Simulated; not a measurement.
# InSb: a line through an energy map, part 2 of 2

How does the energy of InSb (Pmm2, No. 25; 2 atoms in the cell) vary with volume per atom at fixed shape, at shift of Sb2 along [0 0 1] = 0.05 Å?

DFT PBEsol, scalar-relativistic, plane waves, PAW.

## (7) Variant: ecutwfc 25.7 Ry, occupations.method tetrahedron_uncorrected, accuracy medium, width left out

input.yaml reads:

```yaml
crystal:
  lattice:
    - [3.0173528405, 0.0, 0.0]
    - [0.0, 5.5874241725, 0.0]
    - [0.0, 0.0, 3.1953196787]
  atoms:
    - { symbol: In, position: [0.0, 0.0, 0.8748044108] }
    - { symbol: Sb, position: [0.0, 0.5, 0.3908434758] }
basis:
  ecutwfc: "25.7 Ry"
kpoints:
  mp_grid: { grid: [14, 8, 14] }
hamiltonian:
  xc: pbesol
  pseudopotentials: { kind: paw, paw: { folder: soft_1 } }
scf:
  occupations: { method: tetrahedron_uncorrected }
output:
  forces: true
  eigenvalues: true
  stress: true
accuracy: medium
```

Started as:

```sh
$ dft run input.yaml --threads 2 --pin off --max-ram 4096MiB --backend cpu --events-out ev --progress --plain --runs-dir out
```

The log of the run:

```text
Warning: basis.ecutwfc = 349.6663132609458 eV is below the records' recommended 420 eV, and the density's cutoff is lower with it unless basis.ecutrho_ratio is high enough to keep the records' density cutoff: compare with a run at a higher cutoff
Warning: <dir> the record states the generating functional pbe (its physics header spells it `PBE`), which answers neither for hamiltonian.xc's functional nor for the pbesol family's — results may be inconsistent (PPs are generated against a specific XC)
Warning: <dir> the record states the generating functional pbe (its physics header spells it `PBE`), which answers neither for hamiltonian.xc's functional nor for the pbesol family's — results may be inconsistent (PPs are generated against a specific XC)
Warning: RAYON_NUM_THREADS=2 ignored (pool sized by the plan → 2); use --threads N
[... 7 set-up lines as earlier in the session ...]
Crystal: 2 atoms, lattice volume = 53.871 Å³
Basis set: ecut = 349.6663132609458 eV, 805 PW (Γ), exchange–correlation on 40×72×40 points (8 copies of the dense FFT grid, shifted against one another)
Bands: 18, of which v1, the nominal top of the filled ones, is band 14 counted from 1 (13 counted from 0)
[... 1 set-up line as earlier in the session ...]
Space group: Pmm2 (ITA 25), of the structure as read, at distance tolerance 3.8e-5 Å
k-points: 320 of 1568 (time reversal used)
[... 10 set-up lines as earlier in the session ...]
SCF iter   1: F=—  HF=-11933.696210 eV  |F-HF|=—  |Δ(HF+E_count)|=         —  Δρ=2.15e-2  dr2=9.12e-1  ethr=3.10e-3  ⟨swp⟩=6.1  Hψ=29236  notcnv=0
preconditioner: auto → Kerker (q_TF=auto, 2.446 Å⁻¹)  [metal: no gap  n_scr=16 (ndim 8)  ℏωp=21.5 eV  f_vac=0.000]
SCF iter   2: F=—  HF=-11933.557093 eV  |F-HF|=—  |Δ(HF+E_count)|=   1.39e-1  Δρ=1.35e-2  dr2=3.96e-1  ethr=3.10e-3  ⟨swp⟩=1.9  Hψ=8903  notcnv=0  defer=13
SCF iter   3: F=—  HF=-11933.459319 eV  |F-HF|=—  |Δ(HF+E_count)|=   9.78e-2  Δρ=1.99e-3  dr2=8.87e-3  ethr=1.41e-3  ⟨swp⟩=2.3  Hψ=7808  notcnv=0  defer=26
SCF iter   4: F=—  HF=-11933.458352 eV  |F-HF|=—  |Δ(HF+E_count)|=   9.67e-4  Δρ=1.02e-3  dr2=8.40e-4  ethr=3.17e-5  ⟨swp⟩=2.9  Hψ=10092  notcnv=0  defer=26
SCF iter   5: F=—  HF=-11933.458277 eV  |F-HF|=—  |Δ(HF+E_count)|=   7.52e-5  Δρ=2.92e-4  dr2=9.88e-5  ethr=3.00e-6  ⟨swp⟩=2.2  Hψ=8563  notcnv=0  defer=26
SCF iter   6: F=—  HF=-11933.458267 eV  |F-HF|=—  |Δ(HF+E_count)|=   1.03e-5  Δρ=7.36e-5  dr2=3.84e-6  ethr=3.53e-7  ⟨swp⟩=2.2  Hψ=9859  notcnv=0  defer=26
SCF iter   7: F=—  HF=-11933.458266 eV  |F-HF|=—  |Δ(HF+E_count)|=   9.96e-7  Δρ=1.82e-5  dr2=2.02e-7  ethr=1.37e-8  ⟨swp⟩=2.4  Hψ=10081  notcnv=0  defer=26
SCF iter   8: F=-11933.458266 eV  HF=-11933.458266 eV  |F-HF|=3.67e-10  |Δ(HF+E_count)|=   2.59e-8  Δρ=4.20e-6  dr2=1.12e-8  ethr=3.57e-10  ⟨swp⟩=4.7  Hψ=19683  notcnv=0
SCF 1 converged in 8 iterations: F = -11933.458266 eV  dr2 = 1.12e-8
SCF converged after 8 iterations
Free energy (F): -11933.458266 eV
Harris-Foulkes:  -11933.458266 eV  (|F-HF|=3.67e-10)
Internal energy: -11933.458261 eV  (E = F + TS)
E sigma→0 (E₀):  -11933.458266 eV
Entropy (-TS):   -0.000005 eV (-0.003 meV/atom)
Fermi energy:    10.595701 eV
--- Per-component energies (eV) ---
  E_band       = -174.572478
  E_kinetic    = 380.724258
  E_local      = -2521.057947  (includes V_loc(G=0)·N_el)
  E_nonlocal   = 719.257759
  E_hartree    = 1029.242946
  E_xc         = -241.080481
  E_vxc        = -181.783553  (∫ρ·V_xc dr)
  E_paw        = -8602.978763  (= ΣΔE_a)
  E_vpaw       = -630.200708  (= ΣTr[D̂ρ^β])
  E_aug_tail   = 0.000812  (compensation charges beyond the density's cutoff)
  E_ewald      = -2698.134603
  E_core_change = 0.567759  (= ΣΔE_core)
  E_smearing   = -0.000005  (= −TS)
  E_closure    = -0.000000  (closes the sum)
  Σ components = -11933.458266   (vs F -11933.458266, Δ=0.00e0)
--- Forces (eV/Å), atoms counted from 1 ---
  atom   1  In    -0.00000000     0.00000000     0.01424482
  atom   2  Sb     0.00000000    -0.00000000    -0.01424441
  max |Σ_I F_I| component: 4.02e-7 eV/Å
--- Stress (GPa, compression-positive) ---
       -0.471850      -0.000000       0.000000
       -0.000000       0.435633       0.000000
        0.000000       0.000000       0.889893
  P = ⅓ Tr σ = 0.2846 GPa (2.846 kbar)
--- Band table (eV; the first three rows and the last of 320) ---
  k-point 0: bands = ["-18.5382", "-18.4140", "-18.3649", "-18.3507", "-18.3370", "-4.1869", "-3.9901", "-3.7135", "-3.6012", "-3.5365", "-1.3194", "4.3434", "5.8548", "13.3222", "15.0945", "17.4803", "17.7577", "18.7292"]
  k-point 1: bands = ["-18.5347", "-18.4113", "-18.3669", "-18.3523", "-18.3368", "-4.1763", "-3.9779", "-3.7247", "-3.6005", "-3.5430", "-1.2483", "4.4058", "5.9439", "12.4973", "15.1682", "17.4823", "17.7328", "18.4897"]
  k-point 2: bands = ["-18.5258", "-18.4029", "-18.3723", "-18.3567", "-18.3364", "-4.1506", "-3.9400", "-3.7558", "-3.5985", "-3.5610", "-1.0360", "4.5895", "6.2081", "10.9578", "15.3843", "16.1617", "16.5995", "19.4471"]
  k-point 319: bands = ["-18.4544", "-18.4003", "-18.3970", "-18.3315", "-18.2733", "-3.9801", "-3.8863", "-3.8511", "-3.6574", "-3.3394", "4.4493", "7.4694", "7.5483", "9.0444", "9.9004", "10.7091", "13.2719", "14.3160"]
```

It took 19 s on 2 threads of Arm Neoverse N1, shared host; peak memory 0.48 GiB.

```tsv
run	ending	energy change	pressure (GPa)	gap (eV)	force (eV/Å)	cycles	time
step 6	converged	0	0.0	0.00	0.01	8	26 s
variant	converged	+40.5 meV/atom (σ→0)	0.3	0.00	0.01	8	19 s
```

Changing the cutoff, smearing and accuracy level moves the energy by +40.5 meV/atom (σ→0 values). More than one kind of setting changed, and this run alone doesn't tell their shares apart. The log warns that the cutoff is under what these potentials recommend, so the shift holds truncation error. The variant is not converged in its settings.

## (8) Point (0.05 Å, 27.65 Å³)

input.yaml reads:

```yaml
crystal:
  lattice:
    - [3.0439538574, 0.0, 0.0]
    - [0.0, 5.6366829675, 0.0]
    - [0.0, 0.0, 3.2234896533]
  atoms:
    - { symbol: In, position: [0.0, 0.0, 0.8748044108] }
    - { symbol: Sb, position: [0.0, 0.5, 0.3908434758] }
basis:
  ecutwfc: 420
kpoints:
  mp_grid: { grid: [14, 8, 14] }
hamiltonian:
  xc: pbesol
  pseudopotentials: { kind: paw, paw: { folder: soft_1 } }
scf:
  occupations: { method: gaussian, width: 0.15 }
output:
  forces: true
  stress: true
  eigenvalues: true
```

Started as:

```sh
$ dft run input.yaml --threads 2 --pin off --max-ram 4096MiB --backend cpu --events-out ev --progress --plain --runs-dir out
```

The log of the run:

```text
Warning: <dir> the record states the generating functional pbe (its physics header spells it `PBE`), which answers neither for hamiltonian.xc's functional nor for the pbesol family's — results may be inconsistent (PPs are generated against a specific XC)
Warning: <dir> the record states the generating functional pbe (its physics header spells it `PBE`), which answers neither for hamiltonian.xc's functional nor for the pbesol family's — results may be inconsistent (PPs are generated against a specific XC)
Warning: RAYON_NUM_THREADS=2 ignored (pool sized by the plan → 2); use --threads N
[... 7 set-up lines as earlier in the session ...]
Crystal: 2 atoms, lattice volume = 55.308 Å³
Basis set: ecut = 420 eV, 1067 PW (Γ), exchange–correlation on 48×80×48 points (8 copies of the dense FFT grid, shifted against one another)
Bands: 18, of which v1, the nominal top of the filled ones, is band 14 counted from 1 (13 counted from 0)
[... 2 set-up lines as earlier in the session ...]
k-points: 320 of 1568 (time reversal used)
[... 10 set-up lines as earlier in the session ...]
SCF iter   1: F=—  HF=-11933.788507 eV  |F-HF|=—  |Δ(HF+E_count)|=         —  Δρ=2.15e-2  dr2=9.88e-1  ethr=3.10e-3  ⟨swp⟩=5.8  Hψ=28973  notcnv=0
preconditioner: auto → Kerker (q_TF=auto, 2.436 Å⁻¹)  [metal: Δε(μ)=0.009 eV  Ē_g=14.098 eV  σ=0.150 eV  W_gap=0.03  n_scr=16 (ndim 8)  ℏωp=21.2 eV  f_vac=0.000  D(μ)=1.02/eV (n_scr^D=2)]
SCF iter   2: F=—  HF=-11933.638927 eV  |F-HF|=—  |Δ(HF+E_count)|=   1.50e-1  Δρ=1.33e-2  dr2=4.17e-1  ethr=3.10e-3  ⟨swp⟩=1.9  Hψ=9040  notcnv=0  defer=25
SCF iter   3: F=—  HF=-11933.540509 eV  |F-HF|=—  |Δ(HF+E_count)|=   9.84e-2  Δρ=1.84e-3  dr2=5.84e-3  ethr=1.49e-3  ⟨swp⟩=2.3  Hψ=7783  notcnv=0  defer=33
SCF iter   4: F=—  HF=-11933.540414 eV  |F-HF|=—  |Δ(HF+E_count)|=   9.48e-5  Δρ=9.99e-4  dr2=8.75e-4  ethr=2.08e-5  ⟨swp⟩=1.9  Hψ=9031  notcnv=0  defer=39
SCF iter   5: F=—  HF=-11933.540338 eV  |F-HF|=—  |Δ(HF+E_count)|=   7.57e-5  Δρ=2.99e-4  dr2=1.32e-4  ethr=3.13e-6  ⟨swp⟩=2.1  Hψ=7662  notcnv=0  defer=39
SCF iter   6: F=—  HF=-11933.540319 eV  |F-HF|=—  |Δ(HF+E_count)|=   1.92e-5  Δρ=7.77e-5  dr2=4.26e-6  ethr=4.70e-7  ⟨swp⟩=2.5  Hψ=8480  notcnv=0  defer=39
SCF iter   7: F=—  HF=-11933.540320 eV  |F-HF|=—  |Δ(HF+E_count)|=   3.51e-7  Δρ=2.21e-5  dr2=3.27e-7  ethr=1.52e-8  ⟨swp⟩=2.0  Hψ=8849  notcnv=0  defer=39
SCF iter   8: F=-11933.540320 eV  HF=-11933.540320 eV  |F-HF|=3.19e-9  |Δ(HF+E_count)|=   1.39e-8  Δρ=4.32e-6  dr2=1.56e-8  ethr=3.57e-10  ⟨swp⟩=7.4  Hψ=26828  notcnv=0
SCF 1 converged in 8 iterations: F = -11933.540320 eV  dr2 = 1.56e-8
SCF converged after 8 iterations
Free energy (F): -11933.540320 eV
Harris-Foulkes:  -11933.540320 eV  (|F-HF|=3.19e-9)
Internal energy: -11933.526013 eV  (E = F + TS)
E sigma→0 (E₀):  -11933.533167 eV
Entropy (-TS):   -0.014306 eV (-7.153 meV/atom)
Fermi energy:    10.204328 eV
--- Per-component energies (eV) ---
  E_band       = -184.775236
  E_kinetic    = 379.865845
  E_local      = -2557.408489  (includes V_loc(G=0)·N_el)
  E_nonlocal   = 719.057955
  E_hartree    = 1042.442785
  E_xc         = -240.748040
  E_vxc        = -181.328303  (∫ρ·V_xc dr)
  E_paw        = -8602.748413  (= ΣΔE_a)
  E_vpaw       = -629.849703  (= ΣTr[D̂ρ^β])
  E_aug_tail   = 0.000275  (compensation charges beyond the density's cutoff)
  E_ewald      = -2674.555689
  E_core_change = 0.567759  (= ΣΔE_core)
  E_smearing   = -0.014306  (= −TS)
  E_closure    = 0.000000  (closes the sum)
  Σ components = -11933.540320   (vs F -11933.540320, Δ=0.00e0)
--- Forces (eV/Å), atoms counted from 1 ---
  atom   1  In    -0.00000000     0.00000000     0.01073944
  atom   2  Sb     0.00000000    -0.00000000    -0.01073939
  max |Σ_I F_I| component: 5.43e-8 eV/Å
--- Stress (GPa, compression-positive) ---
       -1.390506       0.000000       0.000000
        0.000000      -1.163942       0.000000
        0.000000       0.000000      -1.238642
  P = ⅓ Tr σ = -1.2644 GPa (-12.644 kbar)
--- Band table (eV; the first three rows and the last of 320) ---
  k-point 0: bands = ["-18.9024", "-18.7905", "-18.7460", "-18.7314", "-18.7202", "-4.5367", "-4.3462", "-4.0911", "-3.9890", "-3.9285", "-1.5364", "4.0073", "5.6041", "12.8653", "14.5921", "17.0140", "17.1852", "18.1636"]
  k-point 1: bands = ["-18.8993", "-18.7880", "-18.7478", "-18.7328", "-18.7201", "-4.5269", "-4.3348", "-4.1014", "-3.9883", "-3.9344", "-1.4671", "4.0684", "5.6905", "12.0667", "14.6628", "16.9233", "17.1854", "18.0060"]
  k-point 2: bands = ["-18.8911", "-18.7803", "-18.7527", "-18.7368", "-18.7197", "-4.5030", "-4.2996", "-4.1299", "-3.9865", "-3.9511", "-1.2606", "4.2478", "5.9473", "10.5682", "14.8704", "15.6414", "16.0842", "18.9448"]
  k-point 319: bands = ["-18.8255", "-18.7778", "-18.7750", "-18.7152", "-18.6598", "-4.3395", "-4.2502", "-4.2211", "-4.0383", "-3.7436", "3.9759", "7.1623", "7.2485", "8.7058", "9.4173", "10.3424", "12.9392", "13.9330"]
```

It took 27 s on 2 threads of Arm Neoverse N1, shared host; peak memory 0.57 GiB.

Energy on the map's scale: 3.0 meV/atom.

## (9) Point (0.05 Å, 28.37 Å³)

Edit input.yaml of step 8 so:

```diff
@@ -2,5 +2,5 @@
   lattice:
-    - [3.0439538574, 0.0, 0.0]
-    - [0.0, 5.6366829675, 0.0]
-    - [0.0, 0.0, 3.2234896533]
+    - [3.0700731893, 0.0, 0.0]
+    - [0.0, 5.6850497957, 0.0]
+    - [0.0, 0.0, 3.2511495325]
   atoms:
```

Started as:

```sh
$ dft run input.yaml --threads 2 --pin off --max-ram 4096MiB --backend cpu --events-out ev --progress --plain --runs-dir out
```

The log of the run:

```text
Warning: <dir> the record states the generating functional pbe (its physics header spells it `PBE`), which answers neither for hamiltonian.xc's functional nor for the pbesol family's — results may be inconsistent (PPs are generated against a specific XC)
Warning: <dir> the record states the generating functional pbe (its physics header spells it `PBE`), which answers neither for hamiltonian.xc's functional nor for the pbesol family's — results may be inconsistent (PPs are generated against a specific XC)
Warning: RAYON_NUM_THREADS=2 ignored (pool sized by the plan → 2); use --threads N
[... 7 set-up lines as earlier in the session ...]
Crystal: 2 atoms, lattice volume = 56.744 Å³
Basis set: ecut = 420 eV, 1119 PW (Γ), exchange–correlation on 48×80×48 points (8 copies of the dense FFT grid, shifted against one another)
Bands: 18, of which v1, the nominal top of the filled ones, is band 14 counted from 1 (13 counted from 0)
[... 2 set-up lines as earlier in the session ...]
k-points: 320 of 1568 (time reversal used)
[... 10 set-up lines as earlier in the session ...]
SCF iter   1: F=—  HF=-11933.769900 eV  |F-HF|=—  |Δ(HF+E_count)|=         —  Δρ=2.11e-2  dr2=9.87e-1  ethr=3.10e-3  ⟨swp⟩=5.8  Hψ=28878  notcnv=0
preconditioner: auto → Kerker (q_TF=auto, 2.425 Å⁻¹)  [metal: Δε(μ)=0.006 eV  Ē_g=13.987 eV  σ=0.150 eV  W_gap=0.02  n_scr=16 (ndim 8)  ℏωp=20.9 eV  f_vac=0.000  D(μ)=1.06/eV (n_scr^D=2)]
SCF iter   2: F=—  HF=-11933.620370 eV  |F-HF|=—  |Δ(HF+E_count)|=   1.50e-1  Δρ=1.30e-2  dr2=4.12e-1  ethr=3.10e-3  ⟨swp⟩=1.9  Hψ=9026  notcnv=0  defer=24
SCF iter   3: F=—  HF=-11933.523975 eV  |F-HF|=—  |Δ(HF+E_count)|=   9.64e-2  Δρ=1.80e-3  dr2=5.37e-3  ethr=1.47e-3  ⟨swp⟩=2.2  Hψ=7725  notcnv=0  defer=33
SCF iter   4: F=—  HF=-11933.524009 eV  |F-HF|=—  |Δ(HF+E_count)|=   3.43e-5  Δρ=9.99e-4  dr2=9.21e-4  ethr=1.92e-5  ⟨swp⟩=2.1  Hψ=9459  notcnv=0  defer=39
SCF iter   5: F=—  HF=-11933.523939 eV  |F-HF|=—  |Δ(HF+E_count)|=   7.02e-5  Δρ=3.19e-4  dr2=1.65e-4  ethr=3.29e-6  ⟨swp⟩=2.1  Hψ=7664  notcnv=0  defer=39
SCF iter   6: F=—  HF=-11933.523913 eV  |F-HF|=—  |Δ(HF+E_count)|=   2.66e-5  Δρ=8.51e-5  dr2=6.46e-6  ethr=5.91e-7  ⟨swp⟩=2.4  Hψ=8011  notcnv=0  defer=39
SCF iter   7: F=—  HF=-11933.523912 eV  |F-HF|=—  |Δ(HF+E_count)|=   8.25e-8  Δρ=2.44e-5  dr2=4.79e-7  ethr=2.31e-8  ⟨swp⟩=2.0  Hψ=8926  notcnv=0  defer=39
SCF iter   8: F=-11933.523912 eV  HF=-11933.523912 eV  |F-HF|=5.58e-9  |Δ(HF+E_count)|=   3.99e-9  Δρ=4.49e-6  dr2=1.96e-8  ethr=3.57e-10  ⟨swp⟩=7.4  Hψ=27607  notcnv=0
SCF 1 converged in 8 iterations: F = -11933.523912 eV  dr2 = 1.96e-8
SCF converged after 8 iterations
Free energy (F): -11933.523912 eV
Harris-Foulkes:  -11933.523912 eV  (|F-HF|=5.58e-9)
Internal energy: -11933.508780 eV  (E = F + TS)
E sigma→0 (E₀):  -11933.516346 eV
Entropy (-TS):   -0.015133 eV (-7.566 meV/atom)
Fermi energy:    9.828442 eV
--- Per-component energies (eV) ---
  E_band       = -194.301121
  E_kinetic    = 379.097690
  E_local      = -2592.769289  (includes V_loc(G=0)·N_el)
  E_nonlocal   = 718.965004
  E_hartree    = 1055.417746
  E_xc         = -240.428890
  E_vxc        = -180.894986  (∫ρ·V_xc dr)
  E_paw        = -8602.557757  (= ΣΔE_a)
  E_vpaw       = -629.536448  (= ΣTr[D̂ρ^β])
  E_aug_tail   = 0.000269  (compensation charges beyond the density's cutoff)
  E_ewald      = -2651.801311
  E_core_change = 0.567759  (= ΣΔE_core)
  E_smearing   = -0.015133  (= −TS)
  E_closure    = -0.000000  (closes the sum)
  Σ components = -11933.523912   (vs F -11933.523912, Δ=0.00e0)
--- Forces (eV/Å), atoms counted from 1 ---
  atom   1  In     0.00000000     0.00000000     0.00826574
  atom   2  Sb     0.00000000     0.00000000    -0.00826559
  max |Σ_I F_I| component: 1.52e-7 eV/Å
--- Stress (GPa, compression-positive) ---
       -2.522489       0.000000       0.000000
        0.000000      -2.223873       0.000000
        0.000000       0.000000      -2.355815
  P = ⅓ Tr σ = -2.3674 GPa (-23.674 kbar)
--- Band table (eV; the first three rows and the last of 320) ---
  k-point 0: bands = ["-19.2411", "-19.1364", "-19.0970", "-19.0852", "-19.0725", "-4.8721", "-4.6877", "-4.4526", "-4.3579", "-4.3031", "-1.7387", "3.6880", "5.3705", "12.4343", "14.1179", "16.5742", "16.6450", "17.6237"]
  k-point 1: bands = ["-19.2382", "-19.1342", "-19.0986", "-19.0865", "-19.0724", "-4.8629", "-4.6773", "-4.4620", "-4.3573", "-4.3087", "-1.6713", "3.7477", "5.4546", "11.6607", "14.1860", "16.3959", "16.6636", "17.5505"]
  k-point 2: bands = ["-19.2306", "-19.1272", "-19.1030", "-19.0902", "-19.0721", "-4.8403", "-4.6448", "-4.4882", "-4.3556", "-4.3242", "-1.4704", "3.9230", "5.7044", "10.2013", "14.3857", "15.1456", "15.5975", "18.4725"]
  k-point 319: bands = ["-19.1708", "-19.1251", "-19.1232", "-19.0679", "-19.0180", "-4.6848", "-4.5993", "-4.5739", "-4.4021", "-4.1289", "3.5349", "6.8765", "6.9662", "8.3855", "8.9581", "9.9932", "12.6251", "13.5700"]
```

Run time: 27 s. Hardware: 2 threads of Arm Neoverse N1, shared host; peak memory 0.58 GiB.

On the map this point reads 11.2 meV/atom.

## (10) The run at (0.05 Å, 29.09 Å³)

Edit input.yaml of step 9 so:

```diff
@@ -2,5 +2,5 @@
   lattice:
-    - [3.0700731893, 0.0, 0.0]
-    - [0.0, 5.6850497957, 0.0]
-    - [0.0, 0.0, 3.2511495325]
+    - [3.0957554942, 0.0, 0.0]
+    - [0.0, 5.7326073532, 0.0]
+    - [0.0, 0.0, 3.2783466084]
   atoms:
```

Started as:

```sh
$ dft run input.yaml --threads 2 --pin off --max-ram 4096MiB --backend cpu --events-out ev --progress --plain --runs-dir out
```

The log of the run:

```text
[... 35 lines left out ...]
SCF 1 converged in 8 iterations: F = -11933.498385 eV  dr2 = 2.55e-8
SCF converged after 8 iterations
Free energy (F): -11933.498385 eV
Harris-Foulkes:  -11933.498385 eV  (|F-HF|=9.76e-9)
Internal energy: -11933.482431 eV  (E = F + TS)
E sigma→0 (E₀):  -11933.490408 eV
Entropy (-TS):   -0.015955 eV (-7.977 meV/atom)
Fermi energy:    9.471541 eV
--- Per-component energies (eV) ---
  E_band       = -203.386725
  E_kinetic    = 378.384225
  E_local      = -2627.088509  (includes V_loc(G=0)·N_el)
  E_nonlocal   = 718.880921
  E_hartree    = 1068.078457
  E_xc         = -240.131212
  E_vxc        = -180.489510  (∫ρ·V_xc dr)
  E_paw        = -8602.372294  (= ΣΔE_a)
  E_vpaw       = -629.231825  (= ΣTr[D̂ρ^β])
  E_aug_tail   = 0.000261  (compensation charges beyond the density's cutoff)
  E_ewald      = -2629.802038
  E_core_change = 0.567759  (= ΣΔE_core)
  E_smearing   = -0.015955  (= −TS)
  E_closure    = -0.000000  (closes the sum)
  Σ components = -11933.498385   (vs F -11933.498385, Δ=0.00e0)
--- Forces (eV/Å), atoms counted from 1 ---
  atom   1  In    -0.00000000     0.00000000     0.00605547
  atom   2  Sb     0.00000000    -0.00000000    -0.00605516
  max |Σ_I F_I| component: 3.08e-7 eV/Å
--- Stress (GPa, compression-positive) ---
       -3.478361      -0.000000       0.000000
       -0.000000      -3.121688       0.000000
        0.000000       0.000000      -3.311707
  P = ⅓ Tr σ = -3.3039 GPa (-33.039 kbar)
--- Band table (eV; the first three rows and the last of 320) ---
  k-point 0: bands = ["-19.5637", "-19.4655", "-19.4306", "-19.4215", "-19.4074", "-5.1944", "-5.0157", "-4.7985", "-4.7111", "-4.6615", "-1.9313", "3.3843", "5.1490", "12.0239", "13.6661", "16.1303", "16.1559", "17.1089"]
  k-point 1: bands = ["-19.5610", "-19.4635", "-19.4321", "-19.4227", "-19.4073", "-5.1857", "-5.0060", "-4.8071", "-4.7105", "-4.6666", "-1.8657", "3.4428", "5.2308", "11.2744", "13.7316", "15.8929", "16.1659", "17.1173"]
  k-point 2: bands = ["-19.5539", "-19.4573", "-19.4361", "-19.4260", "-19.4070", "-5.1644", "-4.9759", "-4.8311", "-4.7089", "-4.6811", "-1.6702", "3.6140", "5.4740", "9.8527", "13.9238", "14.6731", "15.1327", "18.0233"]
  k-point 319: bands = ["-19.4994", "-19.4554", "-19.4544", "-19.4032", "-19.3581", "-5.0163", "-4.9338", "-4.9123", "-4.7502", "-4.4971", "3.1169", "6.6058", "6.6984", "8.0797", "8.5212", "9.6598", "12.3272", "13.2249"]
```

Run time: 27 s. Hardware: 2 threads of Arm Neoverse N1, shared host; peak memory 0.58 GiB.

Energy on the map's scale: 24.0 meV/atom.

## (11) The line in numbers

What follows sums up all 2 parts.

| volume per atom at fixed shape (Å³) | step | energy (meV/atom) | slope (meV/atom per Å³) | pressure (GPa) | largest force on an atom (eV/Å) |
| --- | --- | --- | --- | --- | --- |
| 24.78 | 3 | 34.5 | −34.3 | 5.5 | 0.025 |
| 25.50 | 4 | 14.7 | −21.1 | 3.4 | 0.021 |
| 26.22 | 5 | 3.7 | −9.8 | 1.6 | 0.017 |
| 26.94 | 6 | 0.17 | −0.2 | 0.0 | 0.014 |
| 27.65 | 8 | 3.0 | 7.9 | −1.3 | 0.011 |
| 28.37 | 9 | 11.2 | 14.8 | −2.4 | 0.008 |
| 29.09 | 10 | 24.0 | 20.6 | −3.3 | 0.006 |

Energies count from the relaxed crystal. Slopes come from the forces (and the stress, where the cell changes), not from differences of energies.

```tsv
run	outcome
step 7, run with ecutwfc 25.7 Ry, occupations.method tetrahedron_uncorrected, accuracy medium, width left out (against step 6)	+40.5 meV/atom
```

**Reading.** Of the points computed the energy is lowest at 26.94 Å³, 0.17 meV/atom from the zero. A fit to energies and slopes at the lowest point and its two neighbours puts the minimum at 26.953 Å³, with a curvature of about 12 meV/atom per (Å³)². V·d²E/dV² there is about 53 GPa, a bulk modulus under this line's constraint. The well is lopsided: two grid steps out, the energy rises by 14.5 meV/atom towards smaller values and 11.0 meV/atom towards larger ones. The highest point computed, at 24.78 Å³, lies 34.3 meV/atom above the lowest. This is one cut through a surface in two coordinates; the map's lowest point lies off it. Spin-orbit coupling is left out for Sb.
